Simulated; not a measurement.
# WSe2: two normal modes frozen in, part 3 of 4

A grid of calculations on WSe2 (P-6m2, No. 187; 3 atoms in the cell), to see where the energy is lowest and how it rises around there.

DFT LDA, scalar-relativistic, plane waves, PAW.

## (9) Variant: mp_grid.shift [0.5, 0.5, 0.5], occupations.method tetrahedron_uncorrected, width left out

The input, input.yaml:

```yaml
crystal:
  lattice:
    - [3.24738781, 0.0, 0.0]
    - [-1.623693905, 2.8123203394, 0.0]
    - [0.0, 0.0, 16.6603124568]
  atoms:
    - { symbol: W, position: [0.0, 0.0, 0.0] }
    - { symbol: Se, position: [0.2971571229, 0.6207970699, 0.0999280284] }
    - { symbol: Se, position: [0.3695095438, 0.7125362635, 0.9000719716] }
basis:
  ecutwfc: 420
kpoints:
  mp_grid: { grid: [9, 9, 2], shift: [0.5, 0.5, 0.5] }
hamiltonian:
  xc: lda
  pseudopotentials: { kind: paw, paw: { folder: soft_1 } }
scf:
  occupations: { method: tetrahedron_uncorrected }
output:
  forces: true
  eigenvalues: true
  stress: true
```

Run with:

```sh
$ dft run input.yaml --threads 1 --pin off --max-ram 2048MiB --backend cpu --events-out ev --progress --plain --runs-dir out
```

Log:

```text
Warning: <dir> the record states the generating functional pbe (its physics header spells it `PBE`), which answers neither for hamiltonian.xc's functional nor for the lda family's — results may be inconsistent (PPs are generated against a specific XC)
Warning: <dir> the record states the generating functional pbe (its physics header spells it `PBE`), which answers neither for hamiltonian.xc's functional nor for the lda family's — results may be inconsistent (PPs are generated against a specific XC)
Warning: RAYON_NUM_THREADS=1 ignored (pool sized by the plan → 1); use --threads N
Engine: dft, aarch64-unknown-linux-gnu
Pseudopotentials: kind: paw
Pseudopotential: W, paw, valence charge 14, recommended cutoff 420 eV (normal), <dir>
Pseudopotential: Se, paw, valence charge 16, recommended cutoff 420 eV (normal), <dir>
Functional definition: SPW92
  exchange = slater_x
  correlation = pw_c
Crystal: 3 atoms, lattice volume = 152.154 Å³
Basis set: ecut = 420 eV, 3043 PW (Γ)
Bands: 28, of which v1, the nominal top of the filled ones, is band 23 counted from 1 (22 counted from 0)
Symmetry: 1 space group operations
Space group: P1 (ITA 1), of the structure as read, at distance tolerance 5.3e-5 Å
k-points: 81 of 162 (time reversal used)
Non-local potential: W, projectors of the file, l = 0: 3, l = 1: 2, l = 2: 2, l = 3: 1
Non-local potential: Se, projectors of the file, l = 0: 2, l = 1: 2, l = 2: 3, l = 3: 1
PAW form: soft (Blöchl's): semilocal exchange-correlation on the pseudo side does not see the compensation charge
PAW frozen core: W, regenerated for the run's functional, and the local potential with it (the file was generated under x = pbe(κ = 0.804, μ = 0.2195149727645171), c = pbe(β = 0.06672455060314922))
PAW frozen core: Se, regenerated for the run's functional, and the local potential with it (the file was generated under x = pbe(κ = 0.804, μ = 0.2195149727645171), c = pbe(β = 0.06672455060314922))
PAW one-centre angular grid: W, 590 points (default); XC on 64 Gauss nodes
PAW one-centre angular grid: Se, 590 points (default); XC on 64 Gauss nodes
Initial density: superposition of atomic densities (neutral atoms: chi_scale 0, normalization atom)
Initial wavefunctions: pseudopotential atomic-orbital guess
Functional: x = slater, c = lda
iter 1 solved again at ethr=2.96e-3 eV; its pass at ethr=3.10e-3 eV (dr2=1.36e0 eV) is discarded
SCF iter   1: F=—  HF=-20899.170273 eV  |F-HF|=—  |Δ(HF+E_count)|=         —  Δρ=2.15e-2  dr2=1.37e0  ethr=2.96e-3  ⟨swp⟩=1.0  Hψ=14516  notcnv=0
preconditioner: auto → none  [insulator: Δε(μ)=1.887 eV  Ē_g=9.218 eV  n_scr=16 (ndim 8)  ℏωp=12.8 eV  f_vac=0.593  ε∞_Penn≈2.9]
SCF iter   2: F=—  HF=-20899.071635 eV  |F-HF|=—  |Δ(HF+E_count)|=   9.86e-2  Δρ=1.88e-2  dr2=2.07e0  ethr=2.96e-3  ⟨swp⟩=3.8  Hψ=5087  notcnv=0  defer=38
SCF iter   3: F=—  HF=-20898.853666 eV  |F-HF|=—  |Δ(HF+E_count)|=   2.18e-1  Δρ=1.11e-2  dr2=6.28e-1  ethr=2.96e-3  ⟨swp⟩=3.2  Hψ=3625  notcnv=0  defer=81
SCF iter   4: F=—  HF=-20898.763435 eV  |F-HF|=—  |Δ(HF+E_count)|=   9.02e-2  Δρ=4.61e-3  dr2=6.09e-2  ethr=1.37e-3  ⟨swp⟩=2.0  Hψ=3142  notcnv=0  defer=81
SCF iter   5: F=—  HF=-20898.750647 eV  |F-HF|=—  |Δ(HF+E_count)|=   1.28e-2  Δρ=1.15e-3  dr2=2.60e-3  ethr=1.32e-4  ⟨swp⟩=2.4  Hψ=3141  notcnv=0  defer=81
SCF iter   6: F=—  HF=-20898.750313 eV  |F-HF|=—  |Δ(HF+E_count)|=   3.35e-4  Δρ=3.92e-4  dr2=2.11e-3  ethr=5.64e-6  ⟨swp⟩=3.0  Hψ=3526  notcnv=0  defer=81
SCF iter   7: F=—  HF=-20898.750123 eV  |F-HF|=—  |Δ(HF+E_count)|=   1.90e-4  Δρ=2.10e-4  dr2=4.96e-4  ethr=4.59e-6  ⟨swp⟩=3.0  Hψ=3079  notcnv=0  defer=81
SCF iter   8: F=—  HF=-20898.750070 eV  |F-HF|=—  |Δ(HF+E_count)|=   5.30e-5  Δρ=6.92e-5  dr2=2.80e-5  ethr=1.08e-6  ⟨swp⟩=2.1  Hψ=2893  notcnv=0  defer=81
SCF iter   9: F=—  HF=-20898.750013 eV  |F-HF|=—  |Δ(HF+E_count)|=   5.67e-5  Δρ=2.22e-5  dr2=4.63e-6  ethr=6.09e-8  ⟨swp⟩=2.9  Hψ=3375  notcnv=0  defer=81
SCF iter  10: F=—  HF=-20898.750013 eV  |F-HF|=—  |Δ(HF+E_count)|=   5.40e-7  Δρ=4.36e-6  dr2=1.01e-7  ethr=1.01e-8  ⟨swp⟩=2.4  Hψ=2816  notcnv=0  defer=81
iter 11 met the thresholds in force, and the SCF goes on: an eigenvalue changes by 141.06 meV, over its tolerance of 10.00 meV (output.eigenvalues, Limitations)
SCF iter  11: F=-20898.750013 eV  HF=-20898.750013 eV  |F-HF|=9.60e-10  |Δ(HF+E_count)|=   2.33e-8  Δρ=1.13e-6  dr2=1.64e-9  ethr=2.17e-10  ⟨swp⟩=10.2  Hψ=9144  notcnv=0
iter 12 met the thresholds in force, and the SCF goes on: an eigenvalue changes by 141.06 meV, over its tolerance of 10.00 meV (output.eigenvalues, Limitations)
SCF iter  12: F=-20898.750013 eV  HF=-20898.750013 eV  |F-HF|=2.04e-9  |Δ(HF+E_count)|=  1.20e-10  Δρ=6.49e-7  dr2=2.21e-9  ethr=3.56e-12  ⟨swp⟩=1.7  Hψ=8051  notcnv=0
SCF iter  13: F=-20898.750013 eV  HF=-20898.750013 eV  |F-HF|=1.75e-10  |Δ(HF+E_count)|=  2.80e-10  Δρ=1.68e-7  dr2=1.73e-10  ethr=3.56e-12  ⟨swp⟩=1.1  Hψ=5737  notcnv=0
SCF 1 converged in 13 iterations: F = -20898.750013 eV  dr2 = 1.73e-10
SCF converged after 13 iterations
an eigenvalue changed by more than its tolerance at an iteration that met the thresholds in force, so the SCF went on 2 times: the last check found none over its tolerance
Free energy (F): -20898.750013 eV
Harris-Foulkes:  -20898.750013 eV  (|F-HF|=1.75e-10)
Internal energy: -20898.750013 eV  (E = F + TS)
E sigma→0 (E₀):  -20898.750013 eV
Fermi energy:    1.463538 eV
--- Per-component energies (eV) ---
  E_band       = -1354.111221
  E_kinetic    = 648.686844
  E_local      = -33552.986247  (includes V_loc(G=0)·N_el)
  E_nonlocal   = -719.936233
  E_hartree    = 16620.327094
  E_xc         = -436.972126
  E_vxc        = -414.711066  (∫ρ·V_xc dr)
  E_paw        = -12416.121045  (= ΣΔE_a)
  E_vpaw       = -555.818570  (= ΣTr[D̂ρ^β])
  E_aug_tail   = -0.000611  (compensation charges beyond the density's cutoff)
  E_ewald      = 8953.534341
  E_core_change = 4.717969  (= ΣΔE_core)
  E_smearing   = -0.000000  (= −TS)
  E_closure    = -0.000000  (closes the sum)
  Σ components = -20898.750013   (vs F -20898.750013, Δ=0.00e0)
--- Forces (eV/Å), atoms counted from 1 ---
  atom   1  W      0.16229260    -0.21688659    -0.02405479
  atom   2  Se     0.30484609     1.26643382     0.23098994
  atom   3  Se    -0.46713887    -1.04954741    -0.20693303
  max |Σ_I F_I| component: 2.12e-6 eV/Å
--- Stress (GPa, compression-positive) ---
        0.178502       0.010383       1.353353
        0.010383       0.207251       4.060083
        1.353353       4.060083       0.767716
  P = ⅓ Tr σ = 0.3845 GPa (3.845 kbar)
--- Band table (eV; the first three rows and the last of 81) ---
  k-point 0: bands = ["-72.3097", "-46.1086", "-46.1083", "-46.1051", "-46.1043", "-46.0744", "-46.0736", "-46.0715", "-46.0703", "-46.0586", "-46.0565", "-36.5975", "-36.4475", "-36.4246", "-13.3247", "-12.0716", "-4.6279", "-1.3965", "-0.9356", "-0.6265", "0.0851", "0.3617", "1.1711", "4.1319", "4.2451", "4.7082", "5.0763", "6.4552"]
  k-point 1: bands = ["-72.3097", "-46.1086", "-46.1083", "-46.1051", "-46.1043", "-46.0744", "-46.0736", "-46.0715", "-46.0703", "-46.0586", "-46.0565", "-36.5975", "-36.4475", "-36.4246", "-13.3247", "-12.0716", "-4.6279", "-1.3965", "-0.9356", "-0.6265", "0.0851", "0.3617", "1.1711", "4.1321", "4.2451", "4.7081", "5.0764", "6.4253"]
  k-point 2: bands = ["-72.3064", "-46.1085", "-46.1074", "-46.1049", "-46.1030", "-46.0748", "-46.0740", "-46.0717", "-46.0703", "-46.0581", "-46.0559", "-36.5830", "-36.5173", "-36.4423", "-12.8652", "-11.8450", "-4.0747", "-2.2878", "-1.7180", "-0.7128", "-0.2061", "0.1844", "0.9379", "3.4875", "4.0431", "4.3169", "5.5709", "7.0585"]
  k-point 80: bands = ["-72.2983", "-46.1081", "-46.1068", "-46.1014", "-46.1012", "-46.0760", "-46.0737", "-46.0726", "-46.0719", "-46.0564", "-46.0539", "-36.6924", "-36.5442", "-36.4870", "-11.3253", "-11.1382", "-4.9830", "-3.7287", "-2.7505", "-1.4697", "-0.6744", "0.6024", "0.7916", "4.1132", "4.4107", "5.3516", "5.7558", "6.3915"]
```

Wall time 68 s (1 thread of Arm Neoverse N1, shared host); peak memory 0.51 GiB.

| run | ending | energy change | pressure (GPa) | gap (eV) | force (eV/Å) | cycles | time |
| --- | --- | --- | --- | --- | --- | --- | --- |
| step 8 | converged | 0 | 0.4 | 1.70 | 1.32 | 10 | 55 s |
| variant | converged | -0.1 meV/atom (σ→0) | 0.4 | 1.74 | 1.32 | 13 | 68 s |

Changing the k-point mesh and smearing moves the energy by -0.1 meV/atom (σ→0 values), and the gap on the mesh goes from 1.70 to 1.74 eV. More than one kind of setting changed, and this run alone doesn't tell their shares apart. A gap read on a mesh depends on which points the mesh holds, and a coarse mesh shifts the density too.

## (10) Grid point (−0.043 Å, −0.043 Å)

The input, input.yaml:

```yaml
crystal:
  lattice:
    - [3.24738781, 0.0, 0.0]
    - [-1.623693905, 2.8123203394, 0.0]
    - [0.0, 0.0, 16.6603124568]
  atoms:
    - { symbol: W, position: [0.0, 0.0, 0.0] }
    - { symbol: Se, position: [0.3124469885, 0.6513768011, 0.0999280284] }
    - { symbol: Se, position: [0.3542196782, 0.6819565323, 0.9000719716] }
basis:
  ecutwfc: 420
kpoints:
  mp_grid: { grid: [9, 9, 2] }
hamiltonian:
  xc: lda
  pseudopotentials: { kind: paw, paw: { folder: soft_1 } }
scf:
  occupations: { method: gaussian, width: 0.05 }
output:
  forces: true
  stress: true
  eigenvalues: true
```

Run with:

```sh
$ dft run input.yaml --threads 1 --pin off --max-ram 2048MiB --backend cpu --events-out ev --progress --plain --runs-dir out
```

Log, cut to the lines that bear on the results:

```text
Warning: <dir> the record states the generating functional pbe (its physics header spells it `PBE`), which answers neither for hamiltonian.xc's functional nor for the lda family's — results may be inconsistent (PPs are generated against a specific XC)
[...]
Warning: RAYON_NUM_THREADS=1 ignored (pool sized by the plan → 1); use --threads N
[...]
Pseudopotentials: kind: paw
Pseudopotential: W, paw, valence charge 14, recommended cutoff 420 eV (normal), <dir>
Pseudopotential: Se, paw, valence charge 16, recommended cutoff 420 eV (normal), <dir>
Functional definition: SPW92
[...]
SCF converged after 10 iterations
Free energy (F): -20898.882786 eV
[...]
E sigma→0 (E₀):  -20898.882786 eV
Fermi energy:    2.423028 eV
[...]
--- Forces (eV/Å), atoms counted from 1 ---
  atom   1  W      0.05443152     0.00000374     0.00268390
  atom   2  Se     0.35977182     0.38698491     0.04235011
  atom   3  Se    -0.41420298    -0.38698826    -0.04501876
[...]
--- Stress (GPa, compression-positive) ---
        0.033760       0.003458       1.356795
        0.003458       0.033667       1.356793
        1.356795       1.356792       0.153133
  P = ⅓ Tr σ = 0.0735 GPa (0.735 kbar)
--- Band table (eV; the first three rows and the last of 82) ---
[... band rows left out ...]
[...]
```

It took 60 s on 1 thread of Arm Neoverse N1, shared host; peak memory 0.51 GiB.

On the map this point reads 33 meV.

## (11) A run with other settings

Edit input.yaml of step 10 so:

```diff
@@ -2,5 +2,5 @@
   lattice:
-    - [3.24738781, 0.0, 0.0]
-    - [-1.623693905, 2.8123203394, 0.0]
-    - [0.0, 0.0, 16.6603124568]
+    - [1.71844294, 0.0, 0.0]
+    - [-0.85922147, 1.48821524, 0.0]
+    - [0.0, 0.0, 8.81625416]
   atoms:
@@ -18,5 +18,6 @@
   occupations: { method: gaussian, width: 0.05 }
+  max_iter: 50
 output:
   forces: true
+  eigenvalues: true
   stress: true
-  eigenvalues: true
```

Run with:

```sh
$ dft run input.yaml --threads 1 --pin off --max-ram 2048MiB --backend cpu --events-out ev --progress --plain --runs-dir out
```

Log, cut to the lines that bear on the results:

```text
Warning: <dir> the record states the generating functional pbe (its physics header spells it `PBE`), which answers neither for hamiltonian.xc's functional nor for the lda family's — results may be inconsistent (PPs are generated against a specific XC)
[...]
Warning: RAYON_NUM_THREADS=1 ignored (pool sized by the plan → 1); use --threads N
[...]
Pseudopotentials: kind: paw
Pseudopotential: W, paw, valence charge 14, recommended cutoff 420 eV (normal), <dir>
Pseudopotential: Se, paw, valence charge 16, recommended cutoff 420 eV (normal), <dir>
Functional definition: SPW92
[...]
SCF converged after 14 iterations
Free energy (F): -20475.540272 eV
[...]
E sigma→0 (E₀):  -20475.539808 eV
Entropy (-TS):   -0.000928 eV (-0.309 meV/atom)
Fermi energy:    38.897837 eV
[...]
--- Forces (eV/Å), atoms counted from 1 ---
  atom   1  W      2.05652149     0.02738421     0.10405111
  atom   2  Se     8.07417067     9.12091734   420.98460167
  atom   3  Se   -10.13059895    -9.14819552  -421.08698068
[...]
--- Stress (GPa, compression-positive) ---
     5603.225939       5.283271     113.939758
        5.283319    5602.594219     114.339154
      113.939810     114.338601    5270.718302
  P = ⅓ Tr σ = 5492.1795 GPa (54921.795 kbar)
--- Band table (eV; the first three rows and the last of 82) ---
[...]
```

Run time: 36 s. Hardware: 1 thread of Arm Neoverse N1, shared host; peak memory 0.29 GiB.

## (12) Can this result be trusted?

The run converged and reported no error, with warnings (pseudo functional mismatch). It gives a pressure of 5492 GPa and a largest force of 421.3 eV/Å, far from the sound run.

Lengths in ångström are taken as bohr, or scaled as if they were, so every distance is 0.53 of its value. The shortest distance in the input is 1.30 Å, between atoms 1 (W) and 3 (Se).

Remedy: remove the wrong conversion.

| run | ending | energy change | pressure (GPa) | gap (eV) | force (eV/Å) | cycles | time |
| --- | --- | --- | --- | --- | --- | --- | --- |
| step 10 | converged | 0 | 0.1 | 1.74 | 0.57 | 10 | 60 s |
| altered | converged | +141.11 eV/atom | 5492.2 | 0.00 | 421.31 | 14 | 36 s |

Changing the structure moves the energy by +141.11 eV/atom, and the pressure goes from 0.1 to 5492.2 GPa, the gap on the mesh closes (it was 1.74 eV) and the largest force goes from 0.57 to 421.31 eV/Å. Cost: 14 SCF cycles against 10, 36 s against 60 s.

## (13) The run at (−0.129 Å, −0.129 Å)

Edit input.yaml of step 10 so:

```diff
@@ -7,4 +7,4 @@
     - { symbol: W, position: [0.0, 0.0, 0.0] }
-    - { symbol: Se, position: [0.3124469885, 0.6513768011, 0.0999280284] }
-    - { symbol: Se, position: [0.3542196782, 0.6819565323, 0.9000719716] }
+    - { symbol: Se, position: [0.2706742989, 0.6207970699, 0.0999280284] }
+    - { symbol: Se, position: [0.3959923678, 0.7125362635, 0.9000719716] }
 basis:
```

Run with:

```sh
$ dft run input.yaml --threads 1 --pin off --max-ram 2048MiB --backend cpu --events-out ev --progress --plain --runs-dir out
```

Log, cut to the lines that bear on the results:

```text
[...]
SCF converged after 10 iterations
Free energy (F): -20898.617258 eV
[...]
E sigma→0 (E₀):  -20898.617258 eV
Fermi energy:    2.413092 eV
[...]
--- Forces (eV/Å), atoms counted from 1 ---
  atom   1  W      0.48725824     0.00027016     0.07215725
  atom   2  Se     0.91098540     1.15435131     0.35896699
  atom   3  Se    -1.39824192    -1.15461865    -0.43112724
[...]
--- Stress (GPa, compression-positive) ---
        0.353322       0.028437       4.048217
        0.028437       0.345634       4.047789
        4.048216       4.047788       1.385083
  P = ⅓ Tr σ = 0.6947 GPa (6.947 kbar)
--- Band table (eV; the first three rows and the last of 82) ---
  k-point 0: bands = ["-72.3077", "-46.1175", "-46.1172", "-46.1136", "-46.1117", "-46.0819", "-46.0809", "-46.0767", "-46.0758", "-46.0649", "-46.0614", "-36.6068", "-36.4258", "-36.4174", "-13.4789", "-12.1498", "-4.8165", "-1.1849", "-0.8431", "-0.3526", "0.2083", "0.3607", "1.2536", [...]
[...]
```

Wall time 55 s (1 thread of Arm Neoverse N1, shared host); peak memory 0.51 GiB.

That is 299 meV from the zero.

## (14) Grid point (−0.086 Å, −0.129 Å)

Edit input.yaml of step 13 so:

```diff
@@ -7,4 +7,4 @@
     - { symbol: W, position: [0.0, 0.0, 0.0] }
-    - { symbol: Se, position: [0.2706742989, 0.6207970699, 0.0999280284] }
-    - { symbol: Se, position: [0.3959923678, 0.7125362635, 0.9000719716] }
+    - { symbol: Se, position: [0.2839157109, 0.6207970699, 0.0999280284] }
+    - { symbol: Se, position: [0.3827509558, 0.7125362635, 0.9000719716] }
 basis:
```

Run with:

```sh
$ dft run input.yaml --threads 1 --pin off --max-ram 2048MiB --backend cpu --events-out ev --progress --plain --runs-dir out
```

Log, cut to the lines that bear on the results:

```text
[...]
SCF converged after 11 iterations
Free energy (F): -20898.700079 eV
[...]
E sigma→0 (E₀):  -20898.700079 eV
Fermi energy:    2.416593 eV
[...]
--- Forces (eV/Å), atoms counted from 1 ---
  atom   1  W      0.32528586    -0.13547836     0.01199707
  atom   2  Se     0.60844531     1.22434449     0.27926565
  atom   3  Se    -0.93373373    -1.08886942    -0.29129055
[...]
--- Stress (GPa, compression-positive) ---
        0.244741       0.018081       2.703551
        0.018081       0.258171       4.055237
        2.703551       4.055236       1.000206
  P = ⅓ Tr σ = 0.5010 GPa (5.010 kbar)
--- Band table (eV; the first three rows and the last of 82) ---
  k-point 0: bands = ["-72.3096", "-46.1122", "-46.1119", "-46.1082", "-46.1077", "-46.0771", "-46.0764", "-46.0735", "-46.0725", "-46.0606", "-46.0589", "-36.6044", "-36.4241", "-36.4181", "-13.4746", "-12.1466", "-4.8162", "-1.1243", "-0.8336", "-0.4091", "0.2471", "0.3680", "1.2192", [...]
[...]
```

Run time: 55 s. Hardware: 1 thread of Arm Neoverse N1, shared host; peak memory 0.51 GiB.

On the map this point reads 216 meV.

## (15) Point (0.000 Å, −0.129 Å)

Edit input.yaml of step 14 so:

```diff
@@ -7,4 +7,4 @@
     - { symbol: W, position: [0.0, 0.0, 0.0] }
-    - { symbol: Se, position: [0.2839157109, 0.6207970699, 0.0999280284] }
-    - { symbol: Se, position: [0.3827509558, 0.7125362635, 0.9000719716] }
+    - { symbol: Se, position: [0.3103985349, 0.6207970699, 0.0999280284] }
+    - { symbol: Se, position: [0.3562681317, 0.7125362635, 0.9000719716] }
 basis:
```

Run with:

```sh
$ dft run input.yaml --threads 1 --pin off --max-ram 2048MiB --backend cpu --events-out ev --progress --plain --runs-dir out
```

Log, cut to the lines that bear on the results:

```text
Warning: <dir> the record states the generating functional pbe (its physics header spells it `PBE`), which answers neither for hamiltonian.xc's functional nor for the lda family's — results may be inconsistent (PPs are generated against a specific XC)
[...]
Warning: RAYON_NUM_THREADS=1 ignored (pool sized by the plan → 1); use --threads N
[...]
Pseudopotentials: kind: paw
Pseudopotential: W, paw, valence charge 14, recommended cutoff 420 eV (normal), <dir>
Pseudopotential: Se, paw, valence charge 16, recommended cutoff 420 eV (normal), <dir>
Functional definition: SPW92
[...]
SCF converged after 10 iterations
Free energy (F): -20898.766437 eV
[...]
E sigma→0 (E₀):  -20898.766437 eV
Fermi energy:    2.426877 eV
[...]
--- Forces (eV/Å), atoms counted from 1 ---
  atom   1  W      0.00000000    -0.24443965    -0.03609936
  atom   2  Se     0.00000000     1.28049936     0.21551516
  atom   3  Se     0.00000000    -1.03606043    -0.17937288
[...]
--- Stress (GPa, compression-positive) ---
        0.156631       0.000000       0.000000
        0.000000       0.188493       4.061077
        0.000000       4.061077       0.692249
  P = ⅓ Tr σ = 0.3458 GPa (3.458 kbar)
--- Band table (eV; the first three rows and the last of 50) ---
[... band rows left out ...]
[...]
```

Wall time 33 s (1 thread of Arm Neoverse N1, shared host); peak memory 0.43 GiB.

On the map this point reads 150 meV.

## (16) Point (−0.043 Å, 0.000 Å)

Edit input.yaml of step 15 so:

```diff
@@ -7,4 +7,4 @@
     - { symbol: W, position: [0.0, 0.0, 0.0] }
-    - { symbol: Se, position: [0.3103985349, 0.6207970699, 0.0999280284] }
-    - { symbol: Se, position: [0.3562681317, 0.7125362635, 0.9000719716] }
+    - { symbol: Se, position: [0.3200919213, 0.6666666667, 0.0999280284] }
+    - { symbol: Se, position: [0.3465747454, 0.6666666667, 0.9000719716] }
 basis:
```

Run with:

```sh
$ dft run input.yaml --threads 1 --pin off --max-ram 2048MiB --backend cpu --events-out ev --progress --plain --runs-dir out
```

Log, cut to the lines that bear on the results:

```text
[...]
SCF converged after 9 iterations
Free energy (F): -20898.899429 eV
[...]
E sigma→0 (E₀):  -20898.899429 eV
Fermi energy:    2.422281 eV
[...]
--- Forces (eV/Å), atoms counted from 1 ---
  atom   1  W      0.00000000     0.02722374     0.00000000
  atom   2  Se     0.38711155    -0.01361205     0.02170907
  atom   3  Se    -0.38711155    -0.01361205    -0.02170907
[...]
--- Stress (GPa, compression-positive) ---
        0.015475       0.000000       1.357219
        0.000000       0.012020       0.000000
        1.357219       0.000000       0.076070
  P = ⅓ Tr σ = 0.0345 GPa (0.345 kbar)
--- Band table (eV; the first three rows and the last of 50) ---
  k-point 0: bands = ["-72.3139", "-46.0980", "-46.0980", "-46.0966", "-46.0966", "-46.0660", "-46.0657", "-46.0646", "-46.0643", "-46.0530", "-46.0507", "-36.5983", "-36.4195", "-36.4191", "-13.4640", "-12.1383", "-4.8155", "-0.8744", "-0.8092", "-0.6583", "0.3727", "0.3836", "1.1169", [...]
[...]
```

Run time: 36 s. Hardware: 1 thread of Arm Neoverse N1, shared host; peak memory 0.43 GiB.

On the map this point reads 17 meV.

[end of part 3 of 4]
